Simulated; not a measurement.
# ZrIr: stress in a strained cell

Aim: deform ZrIr (equal xy, yz and zx engineering shear strains of +1 %) and compute stress, forces and field gradients with LAPW, PAW and all-electron datasets made for the crystal.

Method: DFT PBEsol, scalar-relativistic.

**1. The starting structure**

The structure is cubic, space group Pm-3m (No. 221). Conventional cell: a = 3.318 Å, b = 3.318 Å, c = 3.318 Å, α = 90.00°, β = 90.00°, γ = 90.00°. Zr (site symmetry m-3m) is surrounded by 8 Ir at 2.87 Å. Around Ir (site symmetry m-3m) lie 8 Zr at 2.87 Å.

As a file:

```cif
data_structure
_symmetry_space_group_name_H-M 'Pm-3m'
_symmetry_Int_Tables_number 221
_cell_length_a 3.3180
_cell_length_b 3.3180
_cell_length_c 3.3180
_cell_angle_alpha 90.000
_cell_angle_beta 90.000
_cell_angle_gamma 90.000
_cell_volume 36.53
loop_
_atom_site_label
_atom_site_type_symbol
_atom_site_symmetry_multiplicity
_atom_site_Wyckoff_symbol
_atom_site_fract_x
_atom_site_fract_y
_atom_site_fract_z
_atom_site_occupancy
Zr1 Zr 1 b 0.50000 0.50000 0.50000 1
Ir1 Ir 1 a 0.00000 0.00000 0.00000 1
```

The file gives the conventional cell by its symmetry; the runs use the cell typed in the input.

Atoms are numbered in the order of the input: Zr1, Ir2.

**2. After the deformation**

Space group Pm-3m before, R-3m after.

**3. All-electron LAPW**

Input file input.yaml:

```yaml
crystal:
  lattice:
    - [3.318, 0.01659, 0.01659]
    - [0.01659, 3.318, 0.01659]
    - [0.01659, 0.01659, 3.318]
  atoms:
    - { symbol: Zr, position: [0.5, 0.5, 0.5] }
    - { symbol: Ir, position: [0.0, 0.0, 0.0] }
kpoints:
  mp_grid: { grid: [10, 10, 10] }
  band_path:
    path:
      - [0.0, 0.0, 0.0]
      - [0.5, 0.5, 0.5]
      - [0.5098274679, 0.4901725321, 0.5]
      - [0.5, -0.4901725321, 0.4901725321]
      - [0.5, 0.0, 0.0]
      - [0.0, 0.0, 0.0]
      - [0.4950862661, -0.4950862661, 0.0]
      - [0.5049137339, 0.0, 0.4950862661]
      - [0.5, 0.0, 0.5]
    npoints: 5
scf:
  occupations: { method: fermi_dirac, width: 0.05 }
hamiltonian:
  xc: pbesol
  pseudopotentials: { kind: all_electron, lapw: { basis_error: 0.00025 } }
output:
  forces: true
  stress: true
  eigenvalues: true
```

Started as:

```console
$ dft run input.yaml --threads 1 --pin off --max-ram 3072MiB --backend cpu --events-out ev --progress --plain --runs-dir out
```

Log, shortened:

```text
LAPW: plane waves up to 8.312 Å⁻¹, error target 2.5e-4 eV per atom; small_component_spin mean_spin; Zr in spheres of 1.379 Å, 30 of its electrons in bands, Dirac shells []; Ir in spheres of 1.485 Å, 41 of its electrons in bands, Dirac shells []
[...]
Pseudopotentials: kind: all_electron
Pseudopotential: Zr, LAPW, valence charge 30, Koelling and Harmon's equation, gaussian nucleus
Pseudopotential: Ir, LAPW, valence charge 41, Koelling and Harmon's equation, gaussian nucleus
Functional definition: PBEsol
[...]
Crystal: 2 atoms, lattice volume = 36.526 Å³
Basis set: ecut = 263.25781029840465 eV, 365 PW (Γ), exchange–correlation at level 2
Bands: 43, of which v1, the nominal top of the filled ones, is band 36 counted from 1 (35 counted from 0)
Symmetry: 12 space group operations
Space group: R-3m (ITA 166), of the structure as read, at distance tolerance 3.3e-5 Å
k-points: 116 of 1000
[...]
SCF iter   1: F=—  HF=-582763.503346 eV  |F-HF|=—  |Δ(HF+E_count)|=         —  Δρ=3.63e-2  dr2=9.71e-1  ethr=1.37e-3  ⟨swp⟩=2.1  Hψ=30280  notcnv=0
[...]
the basis was enlarged: its passes take 1.4 MiB over the memory plan, 1 of 1 planned eigensolver slots
[...]
SCF iter  10: F=-582763.142582 eV  HF=-582763.142583 eV  |F-HF|=9.08e-8  |Δ(HF+E_count)|=   1.05e-8  Δρ=1.10e-5  dr2=7.93e-8  ethr=8.43e-10  ⟨swp⟩=2.0  Hψ=14859  notcnv=0
[...]
NSCF: frozen V_eff on 41 k-points
SCF converged after 10 iterations
Free energy (F): -582763.142582 eV
[...]
E sigma→0 (E₀):  -582763.133771 eV
Entropy (-TS):   -0.017624 eV (-8.812 meV/atom)
Fermi energy:    22.466679 eV
[...]
--- Forces (eV/Å), atoms counted from 1 ---
  atom   1  Zr    -0.00000000     0.00000000    -0.00000000
  atom   2  Ir    -0.00000000    -0.00000000    -0.00000000
[...]
--- Stress (GPa, compression-positive) ---
       -8.557657      -0.473219      -0.473219
       -0.473219      -8.557657      -0.473219
       -0.473219      -0.473219      -8.557657
  P = ⅓ Tr σ = -8.5577 GPa (-85.577 kbar)
--- Band table (eV; the first three rows and the last of 116) ---
[...]
```

Wall time 60 s (1 thread of Intel Xeon Platinum 8375C at 2.90GHz (Ice Lake), shared host); peak memory 0.69 GiB.

Result: pressure -8.56 GPa; no gap.

**4. PAW on the default files**

Input file input.yaml:

```yaml
crystal:
  lattice:
    - [3.318, 0.01659, 0.01659]
    - [0.01659, 3.318, 0.01659]
    - [0.01659, 0.01659, 3.318]
  atoms:
    - { symbol: Zr, position: [0.5, 0.5, 0.5] }
    - { symbol: Ir, position: [0.0, 0.0, 0.0] }
kpoints:
  mp_grid: { grid: [10, 10, 10] }
scf:
  occupations: { method: fermi_dirac, width: 0.05 }
hamiltonian:
  xc: pbesol
  pseudopotentials: { kind: paw }
output:
  forces: true
  stress: true
  eigenvalues: true
  efg: { contact_densities: true }
  write_density: true
  write_potential: true
  elf: true
  volumetric_format: npy
```

Started as:

```console
$ dft run input.yaml --threads 1 --pin off --max-ram 3072MiB --backend cpu --events-out ev --progress --plain --runs-dir out
```

Log:

```text
Zr, Ir: output.efg is read without spin–orbit coupling, which moves field gradients at and beside such atoms by some per cent and up to a factor of two; PAW files take it under magnetization.noncollinear and magnetization.spin_orbit
Engine: dft
Pseudopotentials: kind: paw
Pseudopotential: Zr, paw, valence charge 12, recommended cutoff 420 eV (normal)
Pseudopotential: Ir, paw, valence charge 17, recommended cutoff 420 eV (normal)
[... 1 set-up line as earlier in the session ...]
  exchange = pbesol_x
  correlation = pbesol_c
Crystal: 2 atoms, lattice volume = 36.526 Å³
Basis set: ecut = 420 eV, 739 PW (Γ), exchange–correlation on 48×48×48 points (8 copies of the dense FFT grid, shifted against one another)
Bands: 19, of which v1, the nominal top of the filled ones, is band 15 counted from 1 (14 counted from 0)
[... 2 set-up lines as earlier in the session ...]
k-points: 116 of 1000
Non-local potential: Zr, projectors of the file, l = 0: 3, l = 1: 2, l = 2: 2, l = 3: 2
Non-local potential: Ir, projectors of the file, l = 0: 3, l = 1: 2, l = 2: 2, l = 3: 1
PAW form: soft (Blöchl's): semilocal exchange-correlation on the pseudo side does not see the compensation charge
PAW frozen core: Zr, regenerated for the run's functional, and the local potential with it (the file was generated under x = pbe(κ = 0.804, μ = 0.2195149727645171), c = pbe(β = 0.06672455060314922))
PAW frozen core: Ir, regenerated for the run's functional, and the local potential with it (the file was generated under x = pbe(κ = 0.804, μ = 0.2195149727645171), c = pbe(β = 0.06672455060314922))
PAW one-centre angular grid: Zr, 590 points (default); XC on 64 Gauss nodes
PAW one-centre angular grid: Ir, 590 points (default); XC on 64 Gauss nodes
Initial density: superposition of atomic densities (neutral atoms: chi_scale 0, normalization atom), corrected by the library's trained network
Initial wavefunctions: pseudopotential atomic-orbital guess
Functional: x = pbesol(κ = 0.804, μ = 0.12345679012345678), c = pbesol(β = 0.046)
SCF iter   1: F=—  HF=-15929.158553 eV  |F-HF|=—  |Δ(HF+E_count)|=         —  Δρ=5.29e-3  dr2=4.06e-3  ethr=1.77e-3  ⟨swp⟩=4.1  Hψ=8750  notcnv=0
preconditioner: auto → none  [metal: Δε(μ)=0.043 eV  Ē_g=5.438 eV  σ=0.050 eV  W_gap=0.21  n_scr=6 (ndim 8)  ℏωp=22.2 eV  f_vac=0.000  D(μ)=2.18/eV (n_scr^D=20)  sad-step TF]
SCF iter   2: F=—  HF=-15929.158561 eV  |F-HF|=—  |Δ(HF+E_count)|=   7.99e-6  Δρ=2.96e-3  dr2=1.29e-3  ethr=1.40e-5  ⟨swp⟩=2.4  Hψ=3689  notcnv=0
SCF iter   3: F=—  HF=-15929.158276 eV  |F-HF|=—  |Δ(HF+E_count)|=   2.85e-4  Δρ=1.45e-4  dr2=4.08e-6  ethr=4.46e-6  ⟨swp⟩=2.2  Hψ=3037  notcnv=0
SCF iter   4: F=—  HF=-15929.158270 eV  |F-HF|=—  |Δ(HF+E_count)|=   5.57e-6  Δρ=3.43e-5  dr2=3.32e-7  ethr=1.41e-8  ⟨swp⟩=2.1  Hψ=3915  notcnv=0
iter 5 did not close the SCF: its close was put off for the readings that it lacked (scf_convergence_deferred on its scf_iter line)
SCF iter   5: F=-15929.158270 eV  HF=-15929.158270 eV  |F-HF|=2.59e-9  |Δ(HF+E_count)|=   6.34e-8  Δρ=4.83e-6  dr2=4.12e-9  ethr=1.15e-9  ⟨swp⟩=2.7  Hψ=3867  notcnv=0
SCF iter   6: F=-15929.158270 eV  HF=-15929.158270 eV  |F-HF|=3.46e-11  |Δ(HF+E_count)|=   1.04e-9  Δρ=1.07e-6  dr2=1.20e-10  ethr=1.42e-11  ⟨swp⟩=4.5  Hψ=10880  notcnv=0
SCF 1 converged in 6 iterations: F = -15929.158270 eV  dr2 = 1.20e-10
SCF converged after 6 iterations
Free energy (F): -15929.158270 eV
Harris-Foulkes:  -15929.158270 eV  (|F-HF|=3.46e-11)
Internal energy: -15929.140653 eV  (E = F + TS)
E sigma→0 (E₀):  -15929.149462 eV
Entropy (-TS):   -0.017617 eV (-8.808 meV/atom)
Fermi energy:    18.946264 eV
--- Per-component energies (eV) ---
  E_band       = -235.463008
  E_kinetic    = 954.998604
  E_local      = -1959.666317  (includes V_loc(G=0)·N_el)
  E_nonlocal   = 157.653042
  E_hartree    = 708.780867
  E_xc         = -426.712324
  E_vxc        = -489.681124  (∫ρ·V_xc dr)
  E_paw        = -11988.791303  (= ΣΔE_a)
  E_vpaw       = -316.328882  (= ΣTr[D̂ρ^β])
  E_aug_tail   = 0.000078  (compensation charges beyond the density's cutoff)
  E_ewald      = -3375.834307
  E_core_change = 0.431005  (= ΣΔE_core)
  E_smearing   = -0.017617  (= −TS)
  E_closure    = 0.000000  (closes the sum)
  Σ components = -15929.158270   (vs F -15929.158270, Δ=0.00e0)
--- Forces (eV/Å), atoms counted from 1 ---
  atom   1  Zr     0.00000000     0.00000000     0.00000000
  atom   2  Ir    -0.00000000    -0.00000000    -0.00000000
  max |Σ_I F_I| component: 3.47e-29 eV/Å
--- Stress (GPa, compression-positive) ---
       -8.557778      -0.473555      -0.473555
       -0.473555      -8.557778      -0.473555
       -0.473555      -0.473555      -8.557778
  P = ⅓ Tr σ = -8.5578 GPa (-85.578 kbar)
--- PAW observables at the nuclei: V_zz in 10²¹ V/m², potentials from the cell's mean, atoms counted from 1 ---
  atom   1  Zr V_zz =    +0.278508   η = 0.0000   by run symmetry: allowed
            electrostatic potential = -5934.445271 V   contact ρ = 489724.439564 e/Å³
  atom   2  Ir V_zz =    -1.256330   η = 0.0000   by run symmetry: allowed
            electrostatic potential = -15789.366566 V   contact ρ = 11152227.036753 e/Å³
--- Band table (eV; the first three rows and the last of 116) ---
  k-point 0: bands = ["-73.2621", "-30.3437", "-30.1107", "-30.1107", "-30.0979", "-8.2229", "-8.2229", "-8.2141", "10.7516", "13.6004", "13.6004", "16.4994", "16.4994", "16.6549", "20.2280", "20.2280", "23.0348", "23.2150", "23.2150"]
  k-point 1: bands = ["-73.2620", "-30.3589", "-30.1102", "-30.1037", "-30.0900", "-8.2630", "-8.2213", "-8.2148", "10.9541", "13.6909", "13.7491", "16.4809", "16.5206", "16.6603", "20.0038", "20.3016", "22.4040", "22.4978", "23.0317"]
  k-point 2: bands = ["-73.2617", "-30.3928", "-30.1091", "-30.1006", "-30.0599", "-8.3729", "-8.2172", "-8.2103", "11.5331", "13.9535", "14.1451", "16.4421", "16.5023", "16.7655", "19.4106", "20.4081", "21.2947", "21.3402", "22.6842"]
  k-point 115: bands = ["-73.2589", "-30.2498", "-30.1469", "-30.1469", "-30.1339", "-8.5476", "-8.5476", "-8.5476", "15.3615", "15.4159", "15.4159", "16.4326", "16.5154", "16.5154", "18.3027", "18.3027", "21.6375", "23.4390", "23.4390"]
```

Run time: 6.5 s. Hardware: 1 thread of Intel Xeon Platinum 8375C at 2.90GHz (Ice Lake), shared host; peak memory 0.49 GiB.

In short: pressure -8.56 GPa; no gap; Vzz Zr1 0.28 (η = 0.00), Ir2 -1.26 (η = 0.00) (10²¹ V/m²).

The fields are shown in the conventional cell of this run's space group, carried over from its grid by interpolation.

Density in a lattice plane of the grid's cell (edges 4.67 and 5.80 Å, at 0.000 of the third edge), which holds Zr and Ir.

Ten even steps from ' ' (0.15 e/Å³) to '@' (8.97 e/Å³):
```
@@%%**::                          ::**%%
++==::..                          ..::==
....                                  ..
                                        
                                        
                                        
..                                      
----..                              ..--
====--..                          ..--==
::--==::                          ::==--
====--..                          ..--==
----..                              ..--
..                                      
                                        
                                        
                                        
....                                  ..
++==::..                          ..::==
@@%%**::                          ::**%%
@@@@##--..                      ..--##@@
```
Columns run along the first of these edges and rows up along the second, over one cell in 20 and 20 even steps from the bottom left corner. Atoms in the plane (fractional): Zr at (1.00, 0.50), Ir at (0.00, 0.00).

ELF in the same plane.

Ten even steps from ' ' (0.11) to '@' (0.81):
```
**####**--------::..  ..::--------**####
%%##**==::----::....  ....::----::==**##
++==--::------::..........::------::--==
--------------::..........::------------
::::::----------::::::::::----------::::
        ..----------------------..      
**++--..  ..--==----------==--..  ..--++
@@@@@@++..  ::--------------::  ..++@@@@
==**@@%%--  ..--------------..  --%%@@**
  ::%%@@==  ..::----------::..  ==@@%%::
==**@@%%--  ..--------------..  --%%@@**
@@@@@@++..  ::--------------::  ..++@@@@
**++--..  ..--==----------==--..  ..--++
        ..----------------------..      
::::::----------::::::::::----------::::
--------------::..........::------------
++==--::------::..........::------::--==
%%##**==::----::....  ....::----::==**##
**####**--------::..  ..::--------**####
::++##**==--==--::......::--==--==**##++
```
Columns run along the first of these edges and rows up along the second, over one cell in 20 and 20 even steps from the bottom left corner. Atoms in the plane (fractional): Zr at (1.00, 0.50), Ir at (0.00, 0.00).

Both are smooth fields of the valence electrons: close to the nuclei they are not physical.

**5. Datasets made for this crystal**

Edit input.yaml of step 4 so:

```diff
@@ -14,3 +14,3 @@
   xc: pbesol
-  pseudopotentials: { kind: paw }
+  pseudopotentials: { kind: all_electron, datasets: crystal }
 output:
@@ -20,5 +20 @@
   efg: { contact_densities: true }
-  write_density: true
-  write_potential: true
-  elf: true
-  volumetric_format: npy
```

Started as:

```console
$ dft run input.yaml --threads 1 --pin off --max-ram 3072MiB --backend cpu --events-out ev --progress --plain --runs-dir out
```

Log, shortened:

```text
[...]
band count auto-derived: 21 (N_el = 29.0; filled up to band 15; 19 by the electrons, moments and atoms)
Zr, Ir: output.efg is read without spin–orbit coupling, which moves field gradients at and beside such atoms by some per cent and up to a factor of two; PAW files take it under magnetization.noncollinear and magnetization.spin_orbit
[...]
[... 1 set-up line as earlier in the session ...]
Pseudopotential: Zr, paw, valence charge 12, recommended cutoff 260 eV (normal), Koelling and Harmon's equation, gaussian nucleus
Pseudopotential: Ir, paw, valence charge 17, recommended cutoff 260 eV (normal), Koelling and Harmon's equation, gaussian nucleus
[... 1 set-up line as earlier in the session ...]
[...]
Crystal: 2 atoms, lattice volume = 36.526 Å³
Basis set: ecut = 260 eV, 353 PW (Γ), exchange–correlation on 36×36×36 points (8 copies of the dense FFT grid, shifted against one another)
[...]
  atom   1  Zr     0.00000000     0.00000000     0.00000000
  atom   2  Ir    -0.00000000     0.00000000    -0.00000000
[...]
--- Stress (GPa, compression-positive) ---
       -8.554382      -0.473270      -0.473270
       -0.473270      -8.554382      -0.473270
       -0.473270      -0.473270      -8.554382
  P = ⅓ Tr σ = -8.5544 GPa (-85.544 kbar)
--- PAW observables at the nuclei: V_zz in 10²¹ V/m², potentials from the cell's mean, atoms counted from 1 ---
  atom   1  Zr V_zz =    +0.286915   η = 0.0000   by run symmetry: allowed
            electrostatic potential = -5932.567562 V   contact ρ = 489786.783383 e/Å³
  atom   2  Ir V_zz =    -1.261474   η = 0.0000   by run symmetry: allowed
            electrostatic potential = -15786.443111 V   contact ρ = 11145861.878439 e/Å³
--- Band table (eV; the first three rows and the last of 116) ---
  k-point 0: bands = ["-69.7474", "-26.8212", "-26.5919", "-26.5919", "-26.5797", "-4.7013", "-4.7013", "-4.6925", "14.2736", "17.1213", "17.1213", "20.0196", "20.0196", "20.1749", "23.7490", "23.7490", "26.5565", "26.7365", "26.7365"]
[...]
```

Run time: 15 s. Hardware: 1 thread of Intel Xeon Platinum 8375C at 2.90GHz (Ice Lake), shared host; peak memory 0.6 GiB.

In short: pressure -8.55 GPa; no gap; Vzz Zr1 0.29 (η = 0.00), Ir2 -1.26 (η = 0.00) (10²¹ V/m²).

**6. Side by side**

Stress (GPa, compression positive):

```tsv
method	xx	yy	zz	yz	xz	xy
LAPW	-8.56	-8.56	-8.56	-0.47	-0.47	-0.47
PAW	-8.56	-8.56	-8.56	-0.47	-0.47	-0.47
crystal datasets	-8.55	-8.55	-8.55	-0.47	-0.47	-0.47
```

```
          method  pressure (GPa)  Vzz Zr1 (10²¹ V/m²)  Vzz Ir2 (10²¹ V/m²)  SCF cycles, all passes
            LAPW           -8.56                    –                    –                      10
             PAW           -8.56                 0.28                -1.26                       6
crystal datasets           -8.55                 0.29                -1.26                       8
```

**7. Results**

| quantity | value |
| --- | --- |
| pressure | LAPW -8.56, PAW -8.56, crystal datasets -8.55 GPa |
| largest shear or deviatoric stress (LAPW) | 0.47 GPa |

**Reading.** The largest part of the stress beyond the pressure is 0.47 GPa in size; the atoms are carried along and not relaxed. No run of the undeformed cell stands beside it, so the pressure holds what the given cell had before the change. PAW: stress within 0.01 GPa of LAPW. Crystal datasets: stress within 0.01 GPa of LAPW. Spin-orbit coupling is left out, though the cell holds Ir; in elements this heavy it can shift bands and gaps by tenths of an eV.
